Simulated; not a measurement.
# Monolayer CdI2: what a tunnelling microscope would see

Aim: relax monolayer CdI2, then simulate its STM images at several biases.

Program: an electronic-structure code. Level of theory: DFT PBE+D3(BJ), scalar-relativistic, plane waves, PAW. These are calculated values, not measurements.

## (1) The structure to begin with

It takes space group P-3m1 (No. 164, trigonal). The conventional cell has a = 4.293 Å, b = 4.293 Å, c = 21.433 Å, α = 90.00°, β = 90.00°, γ = 120.00°. Around I (site symmetry 3m) lie 3 Cd at 3.01 Å. Around Cd (site symmetry -3m) lie 6 I at 3.01 Å.

As a file:

```
I Cd
1.0
     4.29260    0.00000    0.00000
    -2.14630    3.71750    0.00000
     0.00000    0.00000   21.43287
I Cd
2 1
Direct
  0.66667 0.33333 0.41992
  0.33333 0.66667 0.58008
  0.00000 0.00000 0.50002
```

Free-standing sheet.

## (2) Relaxing the sheet and its cell in the plane

Contents of input.yaml:

```yaml
crystal:
  lattice:
    - [4.29259569, 0.0, 0.0]
    - [-2.14629785, 3.71749692, 0.0]
    - [0.0, 0.0, 21.4328727953]
  atoms:
    - { symbol: I, position: [0.66666667, 0.33333334, 0.4199157101] }
    - { symbol: Cd, position: [0.0, 0.0, 0.50002396] }
    - { symbol: I, position: [0.33333333, 0.66666666, 0.5800842899] }
basis:
  ecutwfc: 420.0
  fft_grid_basis: typed
kpoints:
  mp_grid: { grid: [9, 9, 1] }
hamiltonian:
  xc: pbe
  dispersion: d3bj
  pseudopotentials: { kind: paw }
scf:
  occupations: { method: gaussian, width: 0.05 }
output:
  forces: true
  eigenvalues: true
  stress: true
efield:
  axis: 3
  dipole_correction: true
  ramp_width: 0.04
relax:
  adjacent_minimum: "off"
  f_tol: 0.02
  max_steps: 60
  cell: { fix: [c, alpha, beta], stress_tol: 0.05 }
```

Started as:

```bash
$ dft run input.yaml --threads 1 --pin off --max-ram 2211MiB --backend cpu --events-out ev --progress --plain --runs-dir out
```

Standard output:

```text
Warning: RAYON_NUM_THREADS=1 ignored (pool sized by the plan → 1); use --threads N
Engine: dft, aarch64-unknown-linux-gnu
Pseudopotentials: kind: paw
Pseudopotential: I, paw, valence charge 17, recommended cutoff 420 eV (normal), I.paw
Pseudopotential: Cd, paw, valence charge 20, recommended cutoff 420 eV (normal), Cd.paw
Functional definition: PBE
  parameter kappa = 0.804
  parameter beta = 0.06672455060314922
  exchange = pbe_x(kappa = kappa, mu = beta*pi^2/3)
  correlation = pbe_c(beta = beta)
Crystal: 3 atoms, lattice volume = 342.020 Å³
Basis set: ecut = 420 eV, 6665 PW (Γ), exchange–correlation on 60×60×288 points (8 copies of the dense FFT grid, shifted against one another)
Bands: 33, of which v1, the nominal top of the filled ones, is band 27 counted from 1 (26 counted from 0)
Symmetry: 6 space group operations
Space group: P3m1 (ITA 156), of the structure as read, at distance tolerance 7.0e-5 Å
k-points: 12 of 81 (time reversal used)
Non-local potential: I, projectors of the file, l = 0: 2, l = 1: 2, l = 2: 2, l = 3: 2
Non-local potential: Cd, projectors of the file, l = 0: 3, l = 1: 2, l = 2: 2, l = 3: 1
PAW form: soft (Blöchl's): semilocal exchange-correlation on the pseudo side does not see the compensation charge
PAW one-centre angular grid: I, 590 points (default); XC on 64 Gauss nodes
PAW one-centre angular grid: Cd, 590 points (default); XC on 64 Gauss nodes
Initial density: superposition of atomic densities (neutral atoms: chi_scale 0, normalization atom), corrected by the library's trained network
Initial wavefunctions: pseudopotential atomic-orbital guess
Functional: x = pbe(κ = 0.804, μ = 0.2195149727645171), c = pbe(β = 0.06672455060314922)
SCF iter   1: F=—  HF=-23282.766886 eV  |F-HF|=—  |Δ(HF+E_count)|=         —  Δρ=5.20e-4  dr2=1.48e-3  ethr=1.77e-3  p=0.000 e·Å  D=9.68e-5 V/Å  ΔV_dip=-0.00 eV  dr2_dipole=1.19e-8  V_vac-E_F(+/−)=5.16/5.16 eV  ⟨swp⟩=13.4  Hψ=2334  notcnv=0  defer=3
efield: sawtooth ramp at fractional position 0.9800 (placed from the atoms, in the widest stretch of the axis that holds none; the zero of the levels goes with the place), width 0.0400; the density the first Hamiltonian is built on has a dipole p = 0.000 e·Å; the dipole correction subtracts the counter field D = 9.68e-5 V/Å, which shifts the + side's vacuum level by -0.00 eV against the − side's; the planar-averaged density in the ramp window peaks in size at 4.2e-6 e/Å³
preconditioner: auto → Resta (q_TF=auto, 2.006 Å⁻¹)  ε∞=1.8  [insulator: Δε(μ)=2.531 eV  Ē_g=11.223 eV  σ=0.050 eV  W_gap=1.00  n_scr=54 (ndim 8)  ℏωp=10.2 eV  f_vac=0.678  D(μ)=0.00/eV (n_scr^D=0)  ε∞_Penn≈1.8  vacuum switching on, ρ_ref=9.1e-3 e/Å³]
SCF iter   2: F=—  HF=-23282.767542 eV  |F-HF|=—  |Δ(HF+E_count)|=   6.56e-4  Δρ=2.90e-4  dr2=2.75e-4  ethr=2.74e-6  p=0.000 e·Å  D=1.31e-4 V/Å  ΔV_dip=-0.00 eV  dr2_dipole=4.14e-8  V_vac-E_F(+/−)=5.12/5.12 eV  ⟨swp⟩=3.6  Hψ=1012  notcnv=0  defer=18
SCF iter   3: F=—  HF=-23282.767910 eV  |F-HF|=—  |Δ(HF+E_count)|=   3.68e-4  Δρ=8.49e-5  dr2=2.03e-5  ethr=5.10e-7  p=0.000 e·Å  D=2.27e-5 V/Å  ΔV_dip=-0.00 eV  dr2_dipole=2.41e-7  V_vac-E_F(+/−)=5.10/5.10 eV  ⟨swp⟩=2.4  Hψ=580  notcnv=0  defer=18
SCF iter   4: F=—  HF=-23282.767848 eV  |F-HF|=—  |Δ(HF+E_count)|=   6.16e-5  Δρ=3.22e-5  dr2=4.12e-6  ethr=3.76e-8  p=0.000 e·Å  D=2.08e-4 V/Å  ΔV_dip=-0.00 eV  dr2_dipole=4.16e-7  V_vac-E_F(+/−)=5.09/5.10 eV  ⟨swp⟩=3.0  Hψ=741  notcnv=0  defer=18
SCF iter   5: F=—  HF=-23282.767856 eV  |F-HF|=—  |Δ(HF+E_count)|=   7.52e-6  Δρ=1.32e-5  dr2=3.97e-6  ethr=7.63e-9  p=-0.000 e·Å  D=-7.52e-5 V/Å  ΔV_dip=0.00 eV  dr2_dipole=1.19e-6  V_vac-E_F(+/−)=5.09/5.09 eV  ⟨swp⟩=2.0  Hψ=539  notcnv=0  defer=18
iter 6 did not close the SCF: its close was put off until two iterations running show no level that it waits for move by more than its bar (scf_convergence_deferred on its scf_iter line)
SCF iter   6: F=-23282.767855 eV  HF=-23282.767855 eV  |F-HF|=3.68e-7  |Δ(HF+E_count)|=   7.72e-7  Δρ=4.54e-6  dr2=8.20e-8  ethr=1.85e-10  p=0.000 e·Å  D=1.17e-4 V/Å  ΔV_dip=-0.00 eV  dr2_dipole=7.30e-9  V_vac-E_F(+/−)=5.09/5.09 eV  ⟨swp⟩=12.8  Hψ=2018  notcnv=0
SCF iter   7: F=-23282.767855 eV  HF=-23282.767855 eV  |F-HF|=6.57e-8  |Δ(HF+E_count)|=   3.42e-7  Δρ=1.38e-6  dr2=5.81e-9  ethr=1.52e-10  p=0.000 e·Å  D=1.02e-4 V/Å  ΔV_dip=-0.00 eV  dr2_dipole=3.11e-11  V_vac-E_F(+/−)=5.09/5.09 eV  ⟨swp⟩=7.4  Hψ=1628  notcnv=0
SCF 1 converged in 7 iterations: F = -23282.767855 eV  dr2 = 5.81e-9
relax step   1: F+E_penalty+E_count = -23282.76785529 eV  Δ(F+E_penalty+E_count) = +0.000e0 eV  max|allowed force component| = 2.976e-3 eV/Å  Δτ_max = 0.0000 Å  P = -0.126 GPa  Ω = 342.020 Å³  fix = [c, alpha, beta]  reactions: c -0.004 GPa  (7 SCF iters, dr2 threshold 1.00e-7 eV, accepted)
Crystal: 3 atoms, lattice volume = 337.586 Å³
Basis set: ecut = 420 eV, 6593 PW (Γ), exchange–correlation on 60×60×288 points (8 copies of the dense FFT grid, shifted against one another)
Initial density: handed on by an earlier stage of this run
Initial wavefunctions: those handed on with the density
iter 1 solved again at ethr=5.66e-7 eV; its pass at ethr=3.10e-3 eV (dr2=3.06e-4 eV) is discarded
SCF iter   1: F=—  HF=-23282.771904 eV  |F-HF|=—  |Δ(HF+E_count)|=         —  Δρ=3.13e-4  dr2=3.14e-4  ethr=5.66e-7  p=0.000 e·Å  D=1.02e-4 V/Å  ΔV_dip=-0.00 eV  dr2_dipole=4.80e-7  V_vac-E_F(+/−)=5.07/5.08 eV  ⟨swp⟩=3.0  Hψ=2352  notcnv=0
efield: sawtooth ramp at fractional position 0.9800 (handed on by an earlier solve), width 0.0400; the density the first Hamiltonian is built on has a dipole p = 0.000 e·Å; the dipole correction subtracts the counter field D = 1.02e-4 V/Å, which shifts the + side's vacuum level by -0.00 eV against the − side's; the planar-averaged density in the ramp window peaks in size at 2.4e-6 e/Å³
preconditioner: auto → Resta (q_TF=auto, 2.010 Å⁻¹)  ε∞=1.8  [insulator: Δε(μ)=2.515 eV  Ē_g=11.212 eV  σ=0.050 eV  W_gap=1.00  n_scr=54 (ndim 8)  ℏωp=10.3 eV  f_vac=0.676  D(μ)=0.00/eV (n_scr^D=0)  ε∞_Penn≈1.8  vacuum switching on, ρ_ref=9.1e-3 e/Å³]
SCF iter   2: F=—  HF=-23282.771841 eV  |F-HF|=—  |Δ(HF+E_count)|=   6.30e-5  Δρ=1.57e-4  dr2=6.96e-5  ethr=5.66e-7  p=-0.000 e·Å  D=-9.68e-5 V/Å  ΔV_dip=0.00 eV  dr2_dipole=2.83e-7  V_vac-E_F(+/−)=5.07/5.07 eV  ⟨swp⟩=1.9  Hψ=435  notcnv=0
SCF iter   3: F=—  HF=-23282.771734 eV  |F-HF|=—  |Δ(HF+E_count)|=   1.07e-4  Δρ=4.47e-5  dr2=1.99e-5  ethr=1.29e-7  p=0.001 e·Å  D=2.84e-4 V/Å  ΔV_dip=-0.01 eV  dr2_dipole=3.04e-6  V_vac-E_F(+/−)=5.06/5.06 eV  ⟨swp⟩=2.0  Hψ=552  notcnv=0
SCF iter   4: F=—  HF=-23282.771731 eV  |F-HF|=—  |Δ(HF+E_count)|=   2.76e-6  Δρ=1.69e-5  dr2=2.49e-6  ethr=3.68e-8  p=-0.000 e·Å  D=-1.34e-4 V/Å  ΔV_dip=0.00 eV  dr2_dipole=6.13e-7  V_vac-E_F(+/−)=5.06/5.06 eV  ⟨swp⟩=2.4  Hψ=546  notcnv=0
SCF iter   5: F=—  HF=-23282.771731 eV  |F-HF|=—  |Δ(HF+E_count)|=   3.57e-8  Δρ=8.84e-6  dr2=2.70e-7  ethr=4.61e-9  p=0.000 e·Å  D=1.80e-5 V/Å  ΔV_dip=-0.00 eV  dr2_dipole=1.32e-8  V_vac-E_F(+/−)=5.06/5.06 eV  ⟨swp⟩=2.2  Hψ=469  notcnv=0
SCF iter   6: F=-23282.771731 eV  HF=-23282.771731 eV  |F-HF|=1.52e-8  |Δ(HF+E_count)|=   1.42e-7  Δρ=2.07e-6  dr2=1.38e-8  ethr=1.61e-10  p=0.000 e·Å  D=9.21e-7 V/Å  ΔV_dip=-0.00 eV  dr2_dipole=2.75e-10  V_vac-E_F(+/−)=5.06/5.06 eV  ⟨swp⟩=8.7  Hψ=1754  notcnv=0
SCF 2 converged in 6 iterations: F = -23282.771731 eV  dr2 = 1.38e-8
relax step   2: F+E_penalty+E_count = -23282.77173132 eV  Δ(F+E_penalty+E_count) = -3.876e-3 eV  max|allowed force component| = 2.268e-2 eV/Å  Δτ_max = 0.0166 Å  P = -0.082 GPa  Ω = 337.586 Å³  energy of the carried Pulay correction = +2.385e-4 eV  fix = [c, alpha, beta]  reactions: c -0.040 GPa  (6 SCF iters, dr2 threshold 8.70e-8 eV, accepted)
Crystal: 3 atoms, lattice volume = 331.486 Å³
Basis set: ecut = 420 eV, 6413 PW (Γ), exchange–correlation on 60×60×288 points (8 copies of the dense FFT grid, shifted against one another)
iter 1 solved again at ethr=1.36e-6 eV; its pass at ethr=3.10e-3 eV (dr2=7.33e-4 eV) is discarded
SCF iter   1: F=—  HF=-23282.765389 eV  |F-HF|=—  |Δ(HF+E_count)|=         —  Δρ=4.71e-4  dr2=6.97e-4  ethr=1.36e-6  p=0.000 e·Å  D=9.19e-7 V/Å  ΔV_dip=-0.00 eV  dr2_dipole=1.13e-6  V_vac-E_F(+/−)=5.00/5.00 eV  ⟨swp⟩=2.6  Hψ=2260  notcnv=0
efield: sawtooth ramp at fractional position 0.9800 (handed on by an earlier solve), width 0.0400; the density the first Hamiltonian is built on has a dipole p = 0.000 e·Å; the dipole correction subtracts the counter field D = 9.19e-7 V/Å, which shifts the + side's vacuum level by -0.00 eV against the − side's; the planar-averaged density in the ramp window peaks in size at 3.4e-6 e/Å³
preconditioner: auto → Resta (q_TF=auto, 2.016 Å⁻¹)  ε∞=1.8  [insulator: Δε(μ)=2.557 eV  Ē_g=11.307 eV  σ=0.050 eV  W_gap=1.00  n_scr=54 (ndim 8)  ℏωp=10.4 eV  f_vac=0.678  D(μ)=0.00/eV (n_scr^D=0)  ε∞_Penn≈1.8  vacuum switching on, ρ_ref=9.3e-3 e/Å³]
SCF iter   2: F=—  HF=-23282.765301 eV  |F-HF|=—  |Δ(HF+E_count)|=   8.85e-5  Δρ=2.24e-4  dr2=9.08e-5  ethr=1.29e-6  p=0.001 e·Å  D=3.08e-4 V/Å  ΔV_dip=-0.01 eV  dr2_dipole=6.57e-7  V_vac-E_F(+/−)=4.98/4.99 eV  ⟨swp⟩=2.3  Hψ=533  notcnv=0
SCF iter   3: F=—  HF=-23282.765321 eV  |F-HF|=—  |Δ(HF+E_count)|=   1.97e-5  Δρ=9.51e-5  dr2=2.03e-5  ethr=1.68e-7  p=0.000 e·Å  D=1.61e-5 V/Å  ΔV_dip=-0.00 eV  dr2_dipole=7.95e-7  V_vac-E_F(+/−)=4.99/4.99 eV  ⟨swp⟩=2.2  Hψ=547  notcnv=0
SCF iter   4: F=—  HF=-23282.765223 eV  |F-HF|=—  |Δ(HF+E_count)|=   9.79e-5  Δρ=2.48e-5  dr2=1.11e-5  ethr=3.77e-8  p=0.001 e·Å  D=4.61e-4 V/Å  ΔV_dip=-0.01 eV  dr2_dipole=3.20e-6  V_vac-E_F(+/−)=4.98/4.99 eV  ⟨swp⟩=2.2  Hψ=559  notcnv=0
SCF iter   5: F=—  HF=-23282.765221 eV  |F-HF|=—  |Δ(HF+E_count)|=   1.96e-6  Δρ=9.31e-6  dr2=3.91e-7  ethr=2.06e-8  p=0.000 e·Å  D=1.22e-4 V/Å  ΔV_dip=-0.00 eV  dr2_dipole=4.96e-8  V_vac-E_F(+/−)=4.99/4.99 eV  ⟨swp⟩=2.0  Hψ=435  notcnv=0
SCF iter   6: F=—  HF=-23282.765221 eV  |F-HF|=—  |Δ(HF+E_count)|=   2.03e-7  Δρ=4.84e-6  dr2=5.42e-8  ethr=7.24e-10  p=0.000 e·Å  D=1.64e-4 V/Å  ΔV_dip=-0.00 eV  dr2_dipole=8.33e-11  V_vac-E_F(+/−)=4.99/4.99 eV  ⟨swp⟩=2.2  Hψ=582  notcnv=0
SCF iter   7: F=-23282.765221 eV  HF=-23282.765221 eV  |F-HF|=3.79e-9  |Δ(HF+E_count)|=   5.48e-8  Δρ=9.14e-7  dr2=2.27e-9  ethr=5.95e-11  p=0.000 e·Å  D=1.62e-4 V/Å  ΔV_dip=-0.00 eV  dr2_dipole=5.55e-13  V_vac-E_F(+/−)=4.99/4.99 eV  ⟨swp⟩=7.8  Hψ=1667  notcnv=0
SCF 3 converged in 7 iterations: F = -23282.765221 eV  dr2 = 2.27e-9
relax step   3: F+E_penalty+E_count = -23282.76522094 eV  Δ(F+E_penalty+E_count) = +6.510e-3 eV  max|allowed force component| = 1.970e-1 eV/Å  Δτ_max = 0.0262 Å  P = +0.269 GPa  Ω = 331.486 Å³  energy of the carried Pulay correction = +5.718e-4 eV  fix = [c, alpha, beta]  (7 SCF iters, dr2 threshold 3.21e-8 eV, rejected (line search))
[... 17 lines left out ...]
relax step   4: F+E_penalty+E_count = -23282.77288599 eV  Δ(F+E_penalty+E_count) = -1.155e-3 eV  max|allowed force component| = 2.514e-3 eV/Å  Δτ_max = 0.0039 Å  P = -0.011 GPa  Ω = 334.614 Å³  energy of the carried Pulay correction = +4.001e-4 eV  fix = [c, alpha, beta]  reactions: c -0.007 GPa  (10 SCF iters, accepted)
Initial wavefunctions: pseudopotential atomic-orbital guess (no wavefunctions were taken with the density)
iter 1 solved again at ethr=2.25e-6 eV; its pass at ethr=3.10e-3 eV (dr2=1.22e-3 eV) is discarded
SCF iter   1: F=—  HF=-23282.772548 eV  |F-HF|=—  |Δ(HF+E_count)|=         —  Δρ=2.04e-5  dr2=2.44e-7  ethr=2.25e-6  p=-0.000 e·Å  D=-1.90e-6 V/Å  ΔV_dip=0.00 eV  dr2_dipole=2.33e-13  V_vac-E_F(+/−)=5.03/5.03 eV  ⟨swp⟩=3.2  Hψ=3148  notcnv=0
efield: sawtooth ramp at fractional position 0.9800 (handed on by an earlier solve), width 0.0400; the density the first Hamiltonian is built on has a dipole p = -0.000 e·Å; the dipole correction subtracts the counter field D = -1.90e-6 V/Å, which shifts the + side's vacuum level by +0.00 eV against the − side's; the planar-averaged density in the ramp window peaks in size at 3.3e-6 e/Å³
eigensolver tolerance schedule: the retry pair's looser diagonalisation over-reported the residual by 4993.69 of it (diagonalisation noise at an unbounded share of the residual, at the tolerance the schedule requests for it); recorded, not acted on — ethr = c·dr2/N_el stays at c = 1.0e-1
preconditioner: auto → Resta (q_TF=auto, 2.013 Å⁻¹)  ε∞=1.8  [insulator: Δε(μ)=2.501 eV  Ē_g=11.229 eV  σ=0.050 eV  W_gap=1.00  n_scr=54 (ndim 8)  ℏωp=10.4 eV  f_vac=0.676  D(μ)=0.00/eV (n_scr^D=0)  ε∞_Penn≈1.8  vacuum switching on, ρ_ref=9.1e-3 e/Å³]
SCF iter   2: F=—  HF=-23282.772461 eV  |F-HF|=—  |Δ(HF+E_count)|=   8.77e-5  Δρ=9.00e-6  dr2=5.99e-8  ethr=4.51e-10  p=-0.000 e·Å  D=-2.04e-6 V/Å  ΔV_dip=0.00 eV  dr2_dipole=9.48e-13  V_vac-E_F(+/−)=5.03/5.03 eV  ⟨swp⟩=3.2  Hψ=907  notcnv=0
SCF iter   3: F=—  HF=-23282.772461 eV  |F-HF|=—  |Δ(HF+E_count)|=   4.89e-8  Δρ=2.89e-6  dr2=4.95e-9  ethr=1.11e-10  p=-0.000 e·Å  D=-1.59e-6 V/Å  ΔV_dip=0.00 eV  dr2_dipole=3.94e-12  V_vac-E_F(+/−)=5.03/5.03 eV  ⟨swp⟩=2.0  Hψ=472  notcnv=0
SCF iter   4: F=—  HF=-23282.772461 eV  |F-HF|=—  |Δ(HF+E_count)|=   5.31e-9  Δρ=3.63e-7  dr2=3.71e-10  ethr=9.18e-12  p=-0.000 e·Å  D=-2.36e-6 V/Å  ΔV_dip=0.00 eV  dr2_dipole=7.43e-12  V_vac-E_F(+/−)=5.03/5.03 eV  ⟨swp⟩=2.0  Hψ=720  notcnv=0
SCF iter   5: F=—  HF=-23282.772461 eV  |F-HF|=—  |Δ(HF+E_count)|=  6.91e-11  Δρ=1.53e-7  dr2=3.77e-11  ethr=1.00e-12  p=-0.000 e·Å  D=-1.63e-6 V/Å  ΔV_dip=0.00 eV  dr2_dipole=3.02e-12  V_vac-E_F(+/−)=5.03/5.03 eV  ⟨swp⟩=3.0  Hψ=698  notcnv=0
SCF iter   6: F=-23282.772461 eV  HF=-23282.772461 eV  |F-HF|=7.28e-12  |Δ(HF+E_count)|=  3.27e-11  Δρ=5.09e-8  dr2=2.71e-11  ethr=1.00e-12  p=-0.000 e·Å  D=-2.37e-6 V/Å  ΔV_dip=0.00 eV  dr2_dipole=7.73e-12  V_vac-E_F(+/−)=5.03/5.03 eV  ⟨swp⟩=8.6  Hψ=2006  notcnv=0
SCF 5 converged in 6 iterations: F = -23282.772461 eV  dr2 = 2.71e-11
relax step   5: F+E_penalty+E_count = -23282.77246060 eV  Δ(F+E_penalty+E_count) = +4.254e-4 eV  max|allowed force component| = 2.485e-3 eV/Å  Δτ_max = 0.0000 Å  P = -0.011 GPa  Ω = 334.614 Å³  fix = [c, alpha, beta]  reactions: c -0.006 GPa  stress off target by 1.31e-2 GPa on what of the cell is left free  SCF on the basis re-selected at this cell (its energy is not comparable with the rows above)  (6 SCF iters)
basis re-selected at this cell: Δ(F+E_penalty+E_count) = +4.254e-4 eV, ΔP = +0.000 GPa vs the last step (what re-selecting the basis moved, of the pressure what is left beyond the Pulay correction that the steps carried, after the strain that the cell walked since its last selection, with what the two solves' SCF thresholds leave and, on support functions, any second-order correction that the steps lacked; it is no measure of the basis error at this ecutwfc). This SCF's stress stands 1.31e-2 GPa from its target on what of the cell is left free (relax.cell.stress_tol is 5.00e-2 GPa) and its largest allowed force component is 2.48e-3 eV/Å (relax.f_tol is 2.00e-2 eV/Å): within both
SCF converged after 6 iterations
Free energy (F): -23282.772461 eV
Harris-Foulkes:  -23282.772461 eV  (|F-HF|=7.28e-12)
Internal energy: -23282.772461 eV  (E = F + TS)
E sigma→0 (E₀):  -23282.772461 eV
Fermi energy:    -1.047562 eV
Dipole field:    D = 0.000001 V/Å  (p = 0.000001 e·Å, saw-weighted, corrected)
Work function:   Φ+ = 5.0344 eV   Φ− = 5.0345 eV
Levels:          The Fermi level and band energies are counted from a zero that moves with the ramp; work functions are not
--- Per-component energies (eV) ---
  E_band       = -1714.242674
  E_kinetic    = 881.597422
  E_local      = -42545.700826  (includes V_loc(G=0)·N_el)
  E_nonlocal   = -147.261303
  E_hartree    = 20974.516121
  E_xc         = -431.797822
  E_vxc        = -477.344349  (∫ρ·V_xc dr)
  E_paw        = -13716.611741  (= ΣΔE_a)
  E_vpaw       = -1374.565919  (= ΣTr[D̂ρ^β])
  E_aug_tail   = 0.000024  (compensation charges beyond the density's cutoff)
  E_efield     = 0.000000  (sawtooth field / dipole correction)
  E_vefield    = -0.000000  (∫n·V_field dr)
  E_ewald      = 11703.232375
  E_disp       = -0.746711  (pairwise vdW)
  E_smearing   = -0.000000  (= −TS)
  E_closure    = -0.000000  (closes the sum)
  Σ components = -23282.772461   (vs F -23282.772461, Δ=0.00e0)
--- Forces (eV/Å), atoms counted from 1 ---
  atom   1  I     -0.00000000    -0.00000000     0.00242211
  atom   2  Cd    -0.00000000     0.00000000     0.00006238
  atom   3  I      0.00000000     0.00000000    -0.00248460
  max |Σ_I F_I| component: 1.11e-7 eV/Å
--- Stress (GPa, compression-positive) ---
       -0.013082      -0.000000       0.000000
       -0.000000      -0.013082       0.000000
        0.000000       0.000000      -0.006218
  P = ⅓ Tr σ = -0.0108 GPa (-0.108 kbar)
--- Band table (eV; the first three rows and the last of 12) ---
  k-point 0: bands = ["-103.7243", "-64.7990", "-64.7990", "-64.7912", "-46.0290", "-46.0290", "-46.0289", "-46.0289", "-46.0177", "-46.0177", "-46.0174", "-46.0174", "-46.0131", "-46.0130", "-14.2189", "-13.7415", "-9.8254", "-9.8254", "-9.7106", "-9.6377", "-9.6377", "-5.6034", "-3.1898", "-2.5745", "-2.5745", "-2.2980", "-2.2980", "0.5832", "2.2544", "3.6037", "3.6340", "4.0509", "4.0509"]
  k-point 1: bands = ["-103.7243", "-64.7990", "-64.7990", "-64.7912", "-46.0290", "-46.0289", "-46.0289", "-46.0288", "-46.0177", "-46.0177", "-46.0174", "-46.0174", "-46.0131", "-46.0129", "-14.1618", "-13.7252", "-9.8162", "-9.8010", "-9.6990", "-9.6407", "-9.6362", "-5.5872", "-3.1668", "-3.0435", "-2.7399", "-2.6532", "-2.2987", "0.8999", "2.7113", "3.4031", "3.6913", "4.0578", "4.2439"]
  k-point 2: bands = ["-103.7243", "-64.7991", "-64.7990", "-64.7912", "-46.0290", "-46.0289", "-46.0287", "-46.0287", "-46.0177", "-46.0177", "-46.0175", "-46.0174", "-46.0130", "-46.0128", "-14.0094", "-13.6843", "-9.7987", "-9.7440", "-9.6647", "-9.6417", "-9.6261", "-5.5997", "-3.9612", "-3.3566", "-3.0708", "-2.9754", "-2.3594", "1.0317", "2.8524", "3.8316", "3.9604", "4.5279", "4.5872"]
  k-point 11: bands = ["-103.7243", "-64.7991", "-64.7991", "-64.7911", "-46.0287", "-46.0286", "-46.0286", "-46.0286", "-46.0179", "-46.0177", "-46.0176", "-46.0175", "-46.0127", "-46.0127", "-13.5902", "-13.5901", "-9.6703", "-9.6703", "-9.6104", "-9.5976", "-9.5976", "-5.9088", "-4.5909", "-4.5909", "-4.3176", "-2.9227", "-2.9226", "0.7729", "3.7827", "3.7828", "5.2796", "5.6392", "5.9594"]
--- Relaxed structure (4 steps of the walk, 3 accepted, 1 SCFs on fresh bases) ---
  F+E_penalty+E_count = -23282.77246060 eV   max|allowed force component| = 2.485e-3 eV/Å   (the final SCF, on the basis selected at the relaxed cell)
  cell:  # Å, volume = 334.6144 Å³
    - [4.245871336939642, 2.8553294940027434e-9, 2.0953882028777493e-82]
    - [-2.1229356709426086, 3.6770324375622634, -1.083929924815779e-81]
    - [1.046224526823213e-81, -5.645256262006764e-81, 21.4328727953]
  atoms:
    - { symbol: I, position: [0.6666666666666667, 0.33333333333333337, 0.4189733367375513] }
    - { symbol: Cd, position: [-1.735151995500773e-21, -3.470303991001663e-21, 0.5000076951982226] }
    - { symbol: I, position: [0.3333333333333333, 0.6666666666666666, 0.581042928064226] }
```

Wall time 81 s (1 thread of Arm Neoverse V1, shared host); peak memory 0.51 GiB.

Relaxation path:

```csv
step,E - E(step 1) (eV/cell),largest force component (eV/Å)
1,0.0000,0.0030
2,-0.0039,0.0227
3,0.0026,0.1970
4,-0.0050,0.0025
5,-0.0046,0.0025
```

Step 1 is the start. Step 5 repeats the geometry before it on a plane-wave basis chosen anew for that cell, so its energy need not be comparable with the rows above. Step 3 was tried and not accepted.

|  | before | after | change |
| --- | --- | --- | --- |
| a (Å) | 4.293 | 4.246 | -1.1 % |
| b (Å) | 4.293 | 4.246 | -1.1 % |
| γ (°) | 120.00 | 120.00 | -0.0 % |
| thickness between outer atoms (Å) | 3.433 | 3.474 | +1.2 % |

A dipole layer in the vacuum cancels the field that periodic copies would set up if the slab's two faces differ.

Read from this run: gap on the mesh 2.50 eV.

## (3) The cell for the images

Clean surface before relaxation. Layers, bottom to top:

```
plane  atoms per cell  height over the lowest (Å)
    1               I                        0.00
    2              Cd                        1.74
    3               I                        3.47
```

(Continued in part 2 of 2.)
